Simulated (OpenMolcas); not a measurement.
**Tm²⁺ among point charges: CASSCF levels and susceptibility**

Aim: the splitting of the states of Tm²⁺ in the field of 8 point charges, its lowest levels with spin-orbit coupling and its magnetic susceptibility.

Program: OpenMolcas 26.06. Level of theory: state-averaged CASSCF, spin-orbit coupling by RASSI with atomic mean-field integrals. These are calculated values, not measurements, unless marked.

## (1) The atom as given

| Property | Result |
| --- | --- |
| Species | Tm²⁺ (thulium, Z = 69, 67 electrons) |
| Basis | ANO-RCC-VDZP [7s6p4d2f1g], 68 functions |
| Scalar Hamiltonian | DKH2, point nucleus |
| Inactive shells | 1s 2s 2p 3s 3p 3d 4s 4p 4d 5s 5p |
| Active space | 13 electrons in 7 orbitals (4f) |
| Some configurations of this space | 4f¹³ |
| Orbitals | optimised for the highest spin of each parity, averaged over all roots |

Outer shells as boxes (Hund's rule):

4f13
```
4f [↑↓][↑↓][↑↓][↑↓][↑↓][↑↓][↑ ]
```

The ion sits among 8 point charges of -2 e arranged as a square antiprism (D4d), 2.95 Å from the ion, with a polar angle of 56.2° against the regular 57.3°.

The work runs as a chain of OpenMolcas steps in one folder; each step below is one input file. Labels, J, g values, rates, χT and fits are worked out afterwards by a script from the matrices that RASSI stores.

## (2) Basis and integrals

File a.inp:

```
&GATEWAY
Coord
1

Tm 0.0 0.0 0.0
Basis=ANO-RCC-VDZP
Group=NoSym
NoMove
AngMom=0.0 0.0 0.0
AMFI
XField
8 Angstrom 0
2.263584 0.937607 1.643040 -2.000000
-0.937607 2.263584 1.643040 -2.000000
-2.263584 -0.937607 1.643040 -2.000000
0.937607 -2.263584 1.643040 -2.000000
2.263584 -0.937607 -1.643040 -2.000000
0.937607 2.263584 -1.643040 -2.000000
-2.263584 0.937607 -1.643040 -2.000000
-0.937607 -2.263584 -1.643040 -2.000000
&SEWARD
```

Launch:

```sh
$ OMP_NUM_THREADS=1 MOLCAS_MEM=2252 MOLCAS_PROJECT=a pymolcas a.inp > a.log
```

The log of the run:

```text
Basis set label: TM.ANO-RCC...7S6P4D2F1G.

      Electronic valence basis set:
      ------------------
      Associated Effective Charge  69.000000 au
      Associated Actual Charge     69.000000 au
      Nuclear Model: Point charge

      Shell  nPrim  nBasis  Cartesian Spherical Contaminant
         s      25       7        X
         p      22       6        X
         d      15       4                 X
         f      11       2                 X
         g       4       1                 X
                  Relativistic Douglas-Kroll-Hess integrals:
                    - DKH order of Hamiltonian: 2
                    - DKH order of Properties : 0
                  Atomic mean-field integrals
```

## (3) Reference wave functions, doublets, 7 roots

File a.inp:

```
&RASSCF
FileOrb=start.orb
Symmetry=1
Spin=2
nActEl=13 0 0
Inactive=27
Ras2=7
CIRoot=7 7 1
SDav=7
CIMx=300
Iter=120 100
PrWF=0.3
OrbListing=Nothing
MaxOrb=0
>>> COPY $Project.JobIph JOB001
```

Launch:

```sh
$ OMP_NUM_THREADS=1 MOLCAS_MEM=2252 MOLCAS_PROJECT=a pymolcas a.inp > a.log
```

start.orb holds the contracted functions of the basis, ordered by shell, or the orbitals of the step before.

The log of the run, shortened:

```text
[...]
      Number of active orbitals                  7
[...]
      Spin quantum number                      0.5
[...]
      Active orbitals                            7
[...]
      Number of CSFs                             7
      Number of root(s) required                 7
[...]
      Convergence after 14 iterations
[...]
      Natural orbitals and occupation numbers for root  1
      sym 1:   1.000000   2.000000   2.000000   2.000000   2.000000   2.000000   2.000000
      Natural orbitals and occupation numbers for root  2
      sym 1:   2.000000   2.000000   2.000000   2.000000   2.000000   2.000000   1.000000
      Natural orbitals and occupation numbers for root  3
      sym 1:   2.000000   2.000000   2.000000   2.000000   2.000000   1.000000   2.000000
::    RASSCF root number  1 Total energy: -13559.83916738
::    RASSCF root number  2 Total energy: -13559.83916738
::    RASSCF root number  3 Total energy: -13559.83902510
::    RASSCF root number  4 Total energy: -13559.83902510
::    RASSCF root number  5 Total energy: -13559.83803849
::    RASSCF root number  6 Total energy: -13559.83803849
::    RASSCF root number  7 Total energy: -13559.83766061
```

## (4) RASSI: spin-orbit coupling between the states

File a.inp:

```
&RASSI
NrOfJobIphs=1 7
1 2 3 4 5 6 7
IphNames
JOB001
EJob
SpinOrbit
DIPRint=1.0
SOCoupling=1000.0
Subsets=2
Property=9
'ANGMOM' 1 'ANGMOM' 2 'ANGMOM' 3 'MLTPL  1' 1 'MLTPL  1' 2 'MLTPL  1' 3
'AMFI' 1 'AMFI' 2 'AMFI' 3
SOProperty=3
'ANGMOM' 1 'ANGMOM' 2 'ANGMOM' 3
```

The log of the run, shortened:

```text
SPIN-FREE ENERGIES:
  (Shifted by EMIN (a.u.) =     -13559.8391673793)
 SF State       Relative EMIN(au)   Rel lowest level(eV)    D:o, cm**(-1)      L_eff
     1             0.0000000000        0.0000000000              0.0000         3.0
     2             0.0000000000        0.0000000000              0.0000         3.0
     3             0.0001422770        0.0038715555             31.2262         3.0
     4             0.0001422770        0.0038715555             31.2262         3.0
     5             0.0011288887        0.0307186278            247.7624         3.0
     6             0.0011288887        0.0307186278            247.7624         3.0
     7             0.0015067659        0.0410011897            330.6969         3.0
     Dipole printing threshold changed to   1.00000000E+00
[...]
Eigenvalues of complex Hamiltonian:
   -----------------------------------
  (Shifted by EMIN (a.u.) =     -13559.8391673793)
 SO State       Relative EMIN(au)   Rel lowest level(eV)    D:o, cm**(-1)     J-value
     1            -0.0172661668        0.0000000000              0.0000         1.4
     2            -0.0172661668        0.0000000000              0.0000         1.4
     3            -0.0171516712        0.0031155818             25.1289         2.6
     4            -0.0171516712        0.0031155818             25.1289         2.6
     5            -0.0164136913        0.0231970386            187.0967         3.2
     6            -0.0164136913        0.0231970386            187.0967         3.2
     7            -0.0158961972        0.0372787708            300.6736         3.5
     8            -0.0158961972        0.0372787708            300.6736         3.5
     9             0.0230435811        1.0968841191           8846.9671         1.2
    10             0.0230435811        1.0968841191           8846.9671         1.2
    11             0.0234520605        1.1079994097           8936.6179         2.1
[...]
```

Time for these steps: 3.1 s (1 thread of Arm Neoverse V2, shared host).

States without spin-orbit coupling:

| state | degeneracy | E (cm-1) | free-ion L (%) |
| --- | --- | --- | --- |
| doublet | 2 | 0 | F (100) |
| doublet | 2 | 31 | F (100) |
| doublet | 2 | 248 | F (100) |
| doublet | 1 | 331 | F (100) |

With spin-orbit coupling:

```json
{"E (cm-1)": "0.0", "Degeneracy": "2", "2S+1": "2", "J": "3.50", "abs mJ (%)": "7/2 (100)", "g": "0.00 0.00 8.00"}
{"E (cm-1)": "25.1", "Degeneracy": "2", "2S+1": "2", "J": "3.50", "abs mJ (%)": "5/2 (100)", "g": "0.00 0.00 5.71"}
{"E (cm-1)": "187.1", "Degeneracy": "2", "2S+1": "2", "J": "3.50", "abs mJ (%)": "3/2 (100)", "g": "0.00 0.00 3.41"}
{"E (cm-1)": "300.7", "Degeneracy": "2", "2S+1": "2", "J": "3.50", "abs mJ (%)": "1/2 (100)", "g": "1.13 4.57 4.57"}
{"E (cm-1)": "8847", "Degeneracy": "2", "2S+1": "2", "J": "2.50", "abs mJ (%)": "5/2 (100)", "g": "0.00 0.00 4.29"}
{"E (cm-1)": "8937", "Degeneracy": "2", "2S+1": "2", "J": "2.50", "abs mJ (%)": "3/2 (100)", "g": "0.00 0.00 2.59"}
{"E (cm-1)": "9119", "Degeneracy": "2", "2S+1": "2", "J": "2.50", "abs mJ (%)": "1/2 (100)", "g": "0.87 2.57 2.57"}
```

Principal g values are given for doublets only; a zero marks a field direction without first-order Zeeman splitting.

Powder χT (cm³ K/mol): 2.07 at 2 K, 2.16 at 5 K, 2.28 at 10 K, 2.34 at 20 K, 2.36 at 50 K, 2.44 at 100 K, 2.49 at 150 K, 2.52 at 200 K, 2.53 at 250 K, 2.55 at 300 K.

Stevens parameters of the J = 7/2 multiplet, 301 cm⁻¹ wide (cm⁻¹): B20 = -8.093e+00, B40 = 9.838e-02, B60 = 3.298e-04.

Orbitals of the lowest block (energies include the constant potential of the surroundings):

| shell | space | energy (hartree) | mean occupation | ⟨r²⟩ (bohr²) |
| --- | --- | --- | --- | --- |
| 1s | inactive | -2187.7118 | 2.000 | 0.000516 |
| 2s | inactive | -372.1179 | 2.000 | 0.00843 |
| 2p | inactive | -329.1489 | 6.000 | 0.00688 |
| 3s | inactive | -83.8452 | 2.000 | 0.0555 |
| 3p | inactive | -70.4953 | 6.000 | 0.0558 |
| 3d | inactive | -53.5089 | 10.000 | 0.0468 |
| 4s | inactive | -15.6148 | 2.000 | 0.281 |
| 4p | inactive | -11.1173 | 6.000 | 0.318 |
| 4d | inactive | -4.9335 | 10.000 | 0.383 |
| 4f | RAS2 |  | 13.000 | 0.780 |
| 5s | inactive | -0.0152 | 2.000 | 1.79 |
| 5p | inactive | 1.1253 | 6.000 | 2.49 |

## (5) Summary of results

| quantity | value |
| --- | --- |
| method | CASSCF |
| spin-free ground state | doublet, 2-fold in its orbital part |
| first state of the same spin within the active space | doublet at 31.2 cm⁻¹ |
| lowest level | 2-fold, g = 0.00, 0.00, 8.00 |
| next level | 25.1 cm⁻¹ |
| χT at 300 K | 2.55 cm³ K/mol |
| effective moment at 300 K | 4.51 μB |

What this shows: The spin-free ground state (doublet) comes to 100 % from free-ion F terms and keeps the highest spin of the shell. Point charges carry no covalency, so the field is a model and not that of real ligands.
